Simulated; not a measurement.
# P vacancy in BP, part 3 of 4

Aim: make a P vacancy in a supercell of 48 atoms of BP, relax it, in the charges +2, +1, 0, and find its formation energy, moment and surroundings.

DFT PBE, scalar-relativistic, plane waves, PAW. Earlier steps stand in the parts before.

### 9 The log goes on: P vacancy (site b), charge +1, atoms relaxed at the host's cell

Output, continued, cut to the lines that bear on the results:

```text
[...]
  F Makov-Payne    = -21146.086602  (F + E_corr1; no measured alignment; for a localised charge, not one spread in a band: unchecked)
  no potential alignment in this run, which stands beside a crystal: run the host's input off dft write-host-input, and read the two finished runs by dft place-levels (neither reads a slab, a wire or a sheet, whose cell leaves a vacuum)
--- Band table (eV) ---
[...]
    - { symbol: P, position: [0.04209516803738178, 0.8746202284211682, 0.7081771140392997] }
    - { symbol: P, position: [0.708972288855984, 0.04260088803128176, 0.8759007721004803] }
    - { symbol: P, position: [0.2083989734828134, 0.5421514891478819, 0.8748649149531469] }
    - { symbol: P, position: [0.875934221364615, 0.7092341054338136, 0.042305622189317216] }
    - { symbol: P, position: [0.5415315816198133, 0.3750656401494799, 0.7088181558145485] }
```

Run time: 16 s. Hardware: 4 threads of Intel Xeon 6975P-C (Granite Rapids), shared host; peak memory 1.9 GiB.

Step by step:

| step | energy from step 1 (eV/cell) | largest force component (eV/Å) |
| --- | --- | --- |
| 1 | 0.0000 | 0.4530 |
| 2 | -0.0475 | 0.1358 |
| 3 | -0.0516 | 0.0428 |
| 4 | -0.0523 | 0.0102 |

Step 1 is the start.

The largest move, 0.04 Å, is shared by several atoms, B21 among them.

The maps below use the cell's axes, with the origin moved to put the defect at the centre.

Density in a lattice plane of the grid's cell (edges 8.31 and 8.31 Å, at 0.492 of the third edge), which holds P.

Ten even steps from ' ' (0.04 e/Å³) to '@' (0.89 e/Å³):
```
--++++::        ::++****##==::....      ..--**++
##**--..        ::==**%%##==::..          ..==**
==--..        ....::--====::..            ..::--
::..        ................        ..::::----::
..      ..::::::....            ..::==++****==::
..    ..--++**++--..          ..::++##==--##**--
..    ..==##%%##==..          ..--++##--  ==**--
..    ..--##%%**--..          ..::--******@@##--
::......::==++==::..              ..::==##@@%%++
==::............                      ..--**%%##
##==::....                              ::++****
##==::..                                ::==**%%
==::..                                ....::====
....        ..::::::::....          ............
        ..::==++****==::..      ..::::::....    
    ....::++##==--****--..    ..::==++++--..    
..::::::--++##--  ==**--..    ..--**%%##++--::..
++++==--::--******@@##--..    ..--**##**%%##**++
++##**--....::==##@@%%++::......::--++**##%%@@##
  ==**--..    ..--**%%##==::........::::--**%%--
```
Columns run along the first of these edges and rows up along the second, over one cell in 24 and 20 even steps from the bottom left corner. Atoms in the plane (fractional): P at (0.99, 0.99), P at (0.83, 0.66), P at (0.33, 0.16).

ELF in the same plane.

Ten even steps from ' ' (0.01) to '@' (0.94):
```
..::++++..    ..====::::==++==--::::....::++**--
%%##++--      ::==++++**##**==::..        --**%%
##**--..    ..::--==**####++::          ..::++##
==--..    ..::::::::::------..    ..--==++++++==
--......::======--::..  ........::==++++##%%%%**
--....--++******++--..    ..::--++##**..  ++%%**
::  ..--**##++==++++::....::--++##%%##    ..**++
::    ::++**==--==++==::::----==**%%##====%%%%**
==::..::==****++++++==------------==++**@@@@@@##
====--::--==++++====--======::....  ..--##%%##==
==++==--::::::......::--==--::..      ..====::..
##**==::..        ..::----::....    ..::==++++++
##++::        ..::--====--::..      ..::==++**##
----..    ..--==++**##++==::..    ..::----::::--
........::++**++**%%%%##==::....::--====--..    
  ..::::++##**..  ==%%**--....::++****++==::..  
========**%%##    ..**++::    --**##++--==++==--
##%%##++++####++++%%%%**::    ::++**--..++%%%%##
::##%%**----==**@@@@@@##==::..::==++====%%@@@@++
  ..****::  ..--**%%**======--::--======##@@##  
```
Columns run along the first of these edges and rows up along the second, over one cell in 24 and 20 even steps from the bottom left corner. Atoms in the plane (fractional): P at (0.99, 0.99), P at (0.83, 0.66), P at (0.33, 0.16).

Both are smooth fields of the valence electrons: close to the nuclei they are not physical.

The highest ELF values outside the cores: 0.96 on the B–P line, 0.9 Å from B.

### 10 Charge state +2


input.yaml

```yaml
crystal:
  lattice:
    - [-3.1997435156, 5.5421183402, -5.3056159553]
    - [6.3994870312, 1.0e-10, -5.3056159553]
    - [-3.1997435155, -5.5421183402, -5.3056159553]
  atoms:
    - { symbol: B, position: [1.0093545953, 0.176021262, 0.3426879286], spin: 0.25 }
    - { symbol: B, position: [0.6659081763, 0.3335167528, 0.5002626423] }
    - { symbol: B, position: [0.3338946186, 1.0004884026, 0.1655749457] }
    - { symbol: B, position: [0.1669293089, 0.832574843, 0.5001834195] }
    - { symbol: B, position: [0.8322416124, 0.5005612853, 0.1671550693] }
    - { symbol: B, position: [0.49997806, 0.66621726, 0.333216809] }
    - { symbol: B, position: [0.1668500861, 0.3335959756, 0.9992415097] }
    - { symbol: B, position: [0.833821736, 0.998908279, 0.667227952] }
    - { symbol: B, position: [0.4995505933, 0.1665501423, 0.8333113933] }
    - { symbol: B, position: [0.9998834756, 0.6666447267, 0.8328839267] }
    - { symbol: B, position: [0.6668924733, 0.83355914, 1.0002258066] }
    - { symbol: B, position: [0.3331212325, 0.4997878992, 0.6664545659] }
    - { symbol: B, position: [0.3335376663, 0.1661514207, 0.4991814986] }
    - { symbol: B, position: [0.9994847541, 0.3325148319, 0.6668709996] }
    - { symbol: B, position: [0.6522948094, 0.9970124382, 0.3422558505], spin: 0.25 }
    - { symbol: B, position: [0.5001413985, 0.8329832896, 0.6656169074] }
    - { symbol: B, position: [0.1658481652, 0.5002043329, 0.3328180874] }
    - { symbol: B, position: [0.8325874933, 0.6650951422, 0.5003460224] }
    - { symbol: B, position: [0.4984284755, 0.3336793557, 0.1659208267] }
    - { symbol: B, position: [0.1670126891, 0.99925416, 0.8317618089] }
    - { symbol: B, position: [0.8303457716, 0.1755891838, 0.9856281428], spin: 0.25 }
    - { symbol: B, position: [0.3322835741, 0.6668080651, 0.9996499562] }
    - { symbol: B, position: [1.0089225171, 0.8189614761, 0.1636791049], spin: 0.25 }
    - { symbol: B, position: [0.6663166229, 0.4989502407, 0.8334747318] }
    - { symbol: P, position: [0.5445222114, 0.2096299045, 0.3729449302] }
    - { symbol: P, position: [0.2073364434, 0.8786845846, 0.0417409177] }
    - { symbol: P, position: [0.0396115969, 0.7111888781, 0.3762965711] }
    - { symbol: P, position: [0.7084075843, 0.3740031101, 0.0453512513] }
    - { symbol: P, position: [0.3744469995, 0.5425250774, 0.2081904453] }
    - { symbol: P, position: [0.0429632378, 0.2062782635, 0.8778555447] }
    - { symbol: P, position: [0.7120179179, 0.875074251, 0.5406697767] }
    - { symbol: P, position: [0.3758584108, 0.0415237786, 0.7077803329] }
    - { symbol: P, position: [0.8748571119, 0.5411136662, 0.7091917441] }
    - { symbol: P, position: [0.5420770584, 0.708743725, 0.8754103917] }
    - { symbol: P, position: [0.2085525224, 0.375219189, 0.5418858557] }
    - { symbol: P, position: [0.2080327479, 0.0393448899, 0.3734331533] }
    - { symbol: P, position: [0.8726782232, 0.2067664867, 0.5413660812] }
    - { symbol: P, position: [0.5425674388, 0.8756389555, 0.2092675547] }
    - { symbol: P, position: [0.3754848225, 0.7081982483, 0.5417323068] }
    - { symbol: P, position: [0.04009982, 0.3746994145, 0.2060115566] }
    - { symbol: P, position: [0.7079535618, 0.5415104474, 0.3754285014] }
    - { symbol: P, position: [0.3748437807, 0.2087618347, 0.0412868951] }
    - { symbol: P, position: [0.042095168, 0.8746202284, 0.708177114] }
    - { symbol: P, position: [0.7089722889, 0.042600888, 0.8759007721] }
    - { symbol: P, position: [0.2083989735, 0.5421514891, 0.874864915] }
    - { symbol: P, position: [0.8759342214, 0.7092341054, 0.0423056222] }
    - { symbol: P, position: [0.5415315816, 0.3750656401, 0.7088181558] }
  host:
    lattice:
      - [3.1997435156, 0.0, 0.0]
      - [-1.5998717578, 2.7710591701, 0.0]
      - [0.0, 0.0, 5.3056159553]
    atoms:
      - { symbol: B, position: [0.6666666667, 0.3333333333, 0.500379115] }
      - { symbol: B, position: [0.3333333333, 0.6666666667, 0.000379115] }
      - { symbol: P, position: [0.6666666667, 0.3333333333, 0.874620885] }
      - { symbol: P, position: [0.3333333333, 0.6666666667, 0.374620885] }
total_charge: 2
basis:
  ecutwfc: 420
  xc_grid: 2
kpoints:
  mp_grid: { grid: [2, 2, 2], shift: [0.0, 0.0, 0.0] }
hamiltonian:
  xc: pbe
scf:
  occupations: { method: gaussian, width: 0.01 }
output:
  forces: true
  stress: false
  eigenvalues: true
  populations: true
  charged_corrections:
    defect_position: [0.87512637, 0.04179304, 0.20845971]
    epsilon: [[9.0331, 0.0, 0.0], [0.0, 9.0331, 0.0], [0.0, 0.0, 9.5572]]
  write_density: true
  write_potential: true
  elf: true
  volumetric_format: npy
magnetization:
  spin_polarized: true
relax:
  adjacent_minimum: "off"
  f_tol: 0.025
  max_steps: 45
```

Started as:

```
> dft run input.yaml --threads 4 --pin off --max-ram 8192MiB --backend cpu --events-out ev --progress --plain --runs-dir out
```

The log of the run, cut to the lines that bear on the results:

```text
Warning: RAYON_NUM_THREADS=4 ignored (pool sized by the plan → 4); use --threads N
[...]
[... 4 set-up lines as earlier in the session ...]
[...]
Crystal: 47 atoms, lattice volume = 564.518 Å³
[...]
Starting moments: Σ|m| = 1 μB on 4 of 47 sites; this step starts from the density that it was given
[...]
spin=Collinear: Resta preconditioning applied to the charge; magnetization (m = ρ↑ − ρ↓) channel mixes plain (no charge-response kernel on spin).
[...]
SCF iter   7: F=-21154.767704 eV  HF=-21154.767704 eV  |F-HF|=5.68e-8  |Δ(HF+E_count)|=   2.64e-7  Δρ=1.96e-6 (↑1.14e-6 ↓1.96e-6)  dr2=1.05e-7  dr2_m=4.59e-9  M=0.500 μB ∫|m|=0.546 μB  ethr=2.49e-10  ⟨swp⟩=7.9  Hψ=7009  notcnv=0
```

### 11 More of the same log: P vacancy (site b), charge +2, atoms relaxed at the host's cell

Output, continued, cut to the lines that bear on the results:

```text
[...]
relax step   2: F+E_penalty+E_count = -21154.76770402 eV  Δ(F+E_penalty+E_count) = -5.270e-2 eV  max|allowed force component| = 1.752e-1 eV/Å  Δτ_max = 0.0501 Å  (7 SCF iters, dr2 threshold 4.70e-6 eV, accepted)
[...]
relax step   4: F+E_penalty+E_count = -21154.78005811 eV  Δ(F+E_penalty+E_count) = -4.457e-3 eV  max|allowed force component| = 1.529e-2 eV/Å  Δτ_max = 0.0137 Å  (6 SCF iters, dr2 threshold 1.69e-6 eV, accepted)
[...]
  F Makov-Payne    = -21153.704526  (F + E_corr1; no measured alignment; for a localised charge, not one spread in a band: unchecked)
  no potential alignment in this run, which stands beside a crystal: run the host's input off dft write-host-input, and read the two finished runs by dft place-levels (neither reads a slab, a wire or a sheet, whose cell leaves a vacuum)
--- Band table (eV; the first three rows and the last of 8) ---
[...]
```

### 12 The log goes on: P vacancy (site b), charge +2, atoms relaxed at the host's cell

The log, continued, cut to the lines that bear on the results:

```text
[...]
--- Relaxed structure (5 steps of the walk, 5 accepted, 0 SCFs on fresh bases) ---
  F+E_penalty+E_count = -21154.78005812 eV   max|allowed force component| = 1.530e-2 eV/Å
  atoms:
    - { symbol: B, position: [1.0142972809423498, 0.18096394760901663, 0.3476306142756834] }
    - { symbol: B, position: [0.66570820233205, 0.3336912776014145, 0.5002359477245241] }
[...]
    34      P      4.2180     0.0064
    35      P      4.2051    -0.0031
    36      P      4.2051    -0.0031
    37      P      4.2053    -0.0024
    38      P      4.2128    -0.0002
    39      P      4.2051    -0.0031
    40      P      4.2065    -0.0005
    41      P      4.2065    -0.0005
    42      P      4.2065    -0.0005
    43      P      4.2053    -0.0024
    44      P      4.2128    -0.0002
    45      P      4.2053    -0.0024
    46      P      4.2128    -0.0002
  spilling = 0.008251 (of n_electrons = 185.000000)
```

Run time: 58 s. Hardware: 4 threads of Intel Xeon 6975P-C (Granite Rapids), shared host; peak memory 2.1 GiB.

Step by step:

| step | energy from step 1 (eV/cell) | largest force component (eV/Å) |
| --- | --- | --- |
| 1 | 0.0000 | 0.2744 |
| 2 | -0.0527 | 0.1752 |
| 3 | -0.0606 | 0.0848 |
| 4 | -0.0651 | 0.0153 |
| 5 | -0.0651 | 0.0153 |

Step 1 is the start. Step 5 solves the same geometry again.

The largest move, 0.08 Å, is shared by several atoms, B23 among them.

The cell's moment is 0.50 μB; within the atoms' spheres the largest parts sit on no single atom.

For the maps the cell is shifted so that the defect's site lies at its middle.

Density in a lattice plane of the grid's cell (edges 8.31 and 8.31 Å, at 0.491 of the third edge), which holds P.

Values in e/Å³, 12 rows by 12 columns:
```
0.70 0.43 0.09 0.07 0.23 0.65 0.71 0.26 0.10 0.07 0.11 0.46
0.32 0.15 0.07 0.10 0.18 0.30 0.33 0.15 0.07 0.09 0.15 0.26
0.18 0.11 0.18 0.30 0.20 0.10 0.09 0.09 0.15 0.41 0.61 0.46
0.15 0.11 0.42 0.77 0.36 0.08 0.05 0.10 0.29 0.70 0.06 0.60
0.18 0.11 0.36 0.64 0.28 0.07 0.04 0.06 0.16 0.44 0.73 0.72
0.45 0.20 0.18 0.19 0.10 0.04 0.03 0.04 0.05 0.10 0.36 0.75
0.71 0.26 0.10 0.06 0.04 0.04 0.04 0.04 0.04 0.07 0.23 0.65
0.33 0.15 0.07 0.09 0.13 0.12 0.08 0.05 0.06 0.11 0.19 0.31
0.10 0.10 0.15 0.42 0.60 0.43 0.15 0.09 0.15 0.26 0.21 0.11
0.14 0.18 0.31 0.70 0.06 0.59 0.14 0.10 0.33 0.71 0.45 0.18
0.59 0.47 0.26 0.46 0.73 0.71 0.18 0.10 0.30 0.64 0.75 0.71
0.06 0.62 0.15 0.11 0.36 0.75 0.46 0.20 0.18 0.23 0.37 0.74
```
Columns run along the first of these edges and rows up along the second, over one cell in 12 and 12 even steps from the bottom left corner. Atoms in the plane (fractional): P at (0.99, 0.99), P at (0.83, 0.66), P at (0.33, 0.16).

ELF in the same plane.

Ten even steps from '0' (0.01) to '9' (0.94):
```
125510014421464322112563
875300024555764210000368
763100123566752000001257
421001222223431001345554
311134443210111124556886
311366665310012357610586
201366445420012478700166
200366434431122467754896
421246655432222234569997
443234543322321100137874
464322211112221000024421
764210000012211000124555
752000011233210000124566
321001345665321001233223
111124666886321123443100
012257610476311256654210
444468700165200367534543
787557755886200256315887
278633469997421245448995
016620137874443234447970
```
Columns run along the first of these edges and rows up along the second, over one cell in 24 and 20 even steps from the bottom left corner. Atoms in the plane (fractional): P at (0.99, 0.99), P at (0.83, 0.66), P at (0.33, 0.16).

Both are smooth fields of the valence electrons: close to the nuclei they are not physical.

Spin density (up less down) in a lattice plane of the grid's cell (edges 8.31 and 8.31 Å, at 0.491 of the third edge), which holds P.

Values in e/Å³, 12 rows by 12 columns:
```
0.00 0.00 0.00 0.00 0.00 0.00 0.00 0.00 0.00 0.00 0.00 0.00
0.00 0.00 0.00 0.00 0.00 0.00 0.00 0.00 0.00 0.00 0.00 0.00
0.00 0.00 0.00 0.00 0.00 0.00 0.00 0.00 0.00 0.00 0.00 0.00
0.00 0.00 0.01 0.01 0.01 0.00 0.00 0.00 0.00 0.00 0.00 0.00
0.00 0.00 0.00 0.01 0.03 0.01 0.01 0.01 0.01 0.00 0.00 0.00
0.00 0.00 0.00 0.00 0.01 0.01 0.01 0.01 0.00 0.00 0.00 0.00
0.00 0.00 0.00 0.00 0.00 0.01 0.01 0.01 0.00 0.00 0.00 0.00
0.00 0.00 0.00 0.00 0.00 0.01 0.01 0.00 0.00 0.00 0.00 0.00
0.00 0.00 0.00 0.00 0.00 0.00 0.00 0.00 0.00 0.00 0.00 0.00
0.00 0.00 0.00 0.00 0.00 0.00 0.00 0.00 0.00 0.00 0.00 0.00
0.00 0.00 0.00 0.00 0.00 0.00 0.00 0.00 0.00 0.00 0.00 0.00
0.00 0.00 0.00 0.00 0.00 0.00 0.00 0.00 0.00 0.00 0.00 0.00
```
Columns run along the first of these edges and rows up along the second, over one cell in 12 and 12 even steps from the bottom left corner. Atoms in the plane (fractional): P at (0.99, 0.99), P at (0.83, 0.66), P at (0.33, 0.16).

The highest ELF values outside the cores: 0.96 on the B–P line, 0.9 Å from B.

### 13 Charge +2, second spin start

From the relaxed positions the run starts again with a total moment of 3 μB; the lower of the two states is kept.

input.yaml

```yaml
crystal:
  lattice:
    - [-3.1997435156, 5.5421183402, -5.3056159553]
    - [6.3994870312, 1.0e-10, -5.3056159553]
    - [-3.1997435155, -5.5421183402, -5.3056159553]
  atoms:
    - { symbol: B, position: [1.0142972809, 0.1809639476, 0.3476306143], spin: 0.75 }
    - { symbol: B, position: [0.6657082023, 0.3336912776, 0.5002359477] }
    - { symbol: B, position: [0.3330681584, 1.0002829271, 0.165275737] }
    - { symbol: B, position: [0.1669026144, 0.832374869, 0.5003579443] }
    - { symbol: B, position: [0.8319424037, 0.4997348251, 0.1669495937] }
    - { symbol: B, position: [0.4991618013, 0.6655287187, 0.3332715246] }
    - { symbol: B, position: [0.1670246109, 0.3335692811, 0.9990415357] }
    - { symbol: B, position: [0.8336162604, 0.9986090704, 0.6664014918] }
    - { symbol: B, position: [0.498862052, 0.1666048579, 0.8324951347] }
    - { symbol: B, position: [0.9999381913, 0.665828468, 0.8321953853] }
    - { symbol: B, position: [0.6675774441, 0.8342441107, 1.0009107774] }
    - { symbol: B, position: [0.3330427076, 0.4997093743, 0.6663760409] }
    - { symbol: B, position: [0.3332361685, 0.1664522136, 0.4998112528] }
    - { symbol: B, position: [0.999785547, 0.3331445861, 0.6665695018] }
    - { symbol: B, position: [0.6437722712, 0.9954386632, 0.3473282694], spin: 0.75 }
    - { symbol: B, position: [0.4994740755, 0.8327388515, 0.6662633058] }
    - { symbol: B, position: [0.1664779194, 0.4999028351, 0.3331188803] }
    - { symbol: B, position: [0.832295663, 0.6648994391, 0.4998167312] }
    - { symbol: B, position: [0.4982327724, 0.3331500645, 0.1656289964] }
    - { symbol: B, position: [0.1664833979, 0.9989623297, 0.8315661058] }
    - { symbol: B, position: [0.8287719965, 0.1806616028, 0.9771056046], spin: 0.75 }
    - { symbol: B, position: [0.3329299724, 0.6661407422, 0.9994055181] }
    - { symbol: B, position: [1.0139949361, 0.8104389379, 0.1621053299], spin: 0.75 }
    - { symbol: B, position: [0.6660721848, 0.4995966391, 0.8328074089] }
    - { symbol: P, position: [0.5434761351, 0.2110614041, 0.3737448035] }
    - { symbol: P, position: [0.208759598, 0.8782360682, 0.0409694564] }
    - { symbol: P, position: [0.0404114702, 0.7101428017, 0.3777280708] }
    - { symbol: P, position: [0.7076361231, 0.3754262647, 0.0449027349] }
    - { symbol: P, position: [0.3746740034, 0.5423259907, 0.2082655239] }
    - { symbol: P, position: [0.0443947375, 0.2070781369, 0.8768094684] }
    - { symbol: P, position: [0.7115694015, 0.8743027897, 0.5420929314] }
    - { symbol: P, position: [0.375659324, 0.0415988573, 0.7080073368] }
    - { symbol: P, position: [0.8749321906, 0.5413406701, 0.7089926574] }
    - { symbol: P, position: [0.5424860592, 0.7091527258, 0.8758193925] }
    - { symbol: P, position: [0.2089624874, 0.3756291541, 0.5422958207] }
    - { symbol: P, position: [0.2092788676, 0.0390779466, 0.374153385] }
    - { symbol: P, position: [0.8724112799, 0.2074867183, 0.542612201] }
    - { symbol: P, position: [0.5410830017, 0.8748731375, 0.2093156932] }
    - { symbol: P, position: [0.3756035128, 0.7080849741, 0.5423170195] }
    - { symbol: P, position: [0.0408200517, 0.3759455343, 0.2057446133] }
    - { symbol: P, position: [0.7081910438, 0.5418355988, 0.3754292855] }
    - { symbol: P, position: [0.3751689322, 0.2087626188, 0.0415243771] }
    - { symbol: P, position: [0.0420959521, 0.8748577105, 0.7085022655] }
    - { symbol: P, position: [0.7082064708, 0.0426490265, 0.8744163351] }
    - { symbol: P, position: [0.2089836862, 0.5422701795, 0.8747516408] }
    - { symbol: P, position: [0.8759823599, 0.7077496684, 0.0415398042] }
    - { symbol: P, position: [0.5414183074, 0.3756503529, 0.7089368461] }
  host:
    lattice:
      - [3.1997435156, 0.0, 0.0]
      - [-1.5998717578, 2.7710591701, 0.0]
      - [0.0, 0.0, 5.3056159553]
    atoms:
      - { symbol: B, position: [0.6666666667, 0.3333333333, 0.500379115] }
      - { symbol: B, position: [0.3333333333, 0.6666666667, 0.000379115] }
      - { symbol: P, position: [0.6666666667, 0.3333333333, 0.874620885] }
      - { symbol: P, position: [0.3333333333, 0.6666666667, 0.374620885] }
total_charge: 2
basis:
  ecutwfc: 420
  xc_grid: 2
kpoints:
  mp_grid: { grid: [2, 2, 2], shift: [0.0, 0.0, 0.0] }
hamiltonian:
  xc: pbe
scf:
  occupations: { method: gaussian, width: 0.01 }
output:
  forces: true
  stress: false
  eigenvalues: true
  populations: true
  charged_corrections:
    defect_position: [0.87512637, 0.04179304, 0.20845971]
    epsilon: [[9.0331, 0.0, 0.0], [0.0, 9.0331, 0.0], [0.0, 0.0, 9.5572]]
  write_density: true
  write_potential: true
  elf: true
  volumetric_format: npy
magnetization:
  spin_polarized: true
relax:
  adjacent_minimum: "off"
  f_tol: 0.025
  max_steps: 45
```

Started as:

```
> dft run input.yaml --threads 4 --pin off --max-ram 8192MiB --backend cpu --events-out ev --progress --plain --runs-dir out
```

The log of the run, cut to the lines that bear on the results:

```text
Warning: RAYON_NUM_THREADS=4 ignored (pool sized by the plan → 4); use --threads N
[...]
[... 4 set-up lines as earlier in the session ...]
[...]
Crystal: 47 atoms, lattice volume = 564.518 Å³
[...]
Fermi energy:    8.423076 eV
[...]
--- Forces (eV/Å), atoms counted from 1 ---
  atom   1  B     -0.00000000    -0.00000000     0.00265572
  atom   2  B      0.00192998    -0.00247086    -0.00260852
  atom   3  B      0.00129988     0.00679707     0.00152093
  atom   4  B     -0.00310482    -0.00043598    -0.00260852
  atom   5  B      0.00523649    -0.00452427     0.00152093
  atom   6  B     -0.00320580     0.00419304     0.00370710
  atom   7  B      0.00117484     0.00290684    -0.00260852
  atom   8  B     -0.00653638    -0.00227280     0.00152093
[...]
```

[end of part 3 of 4]
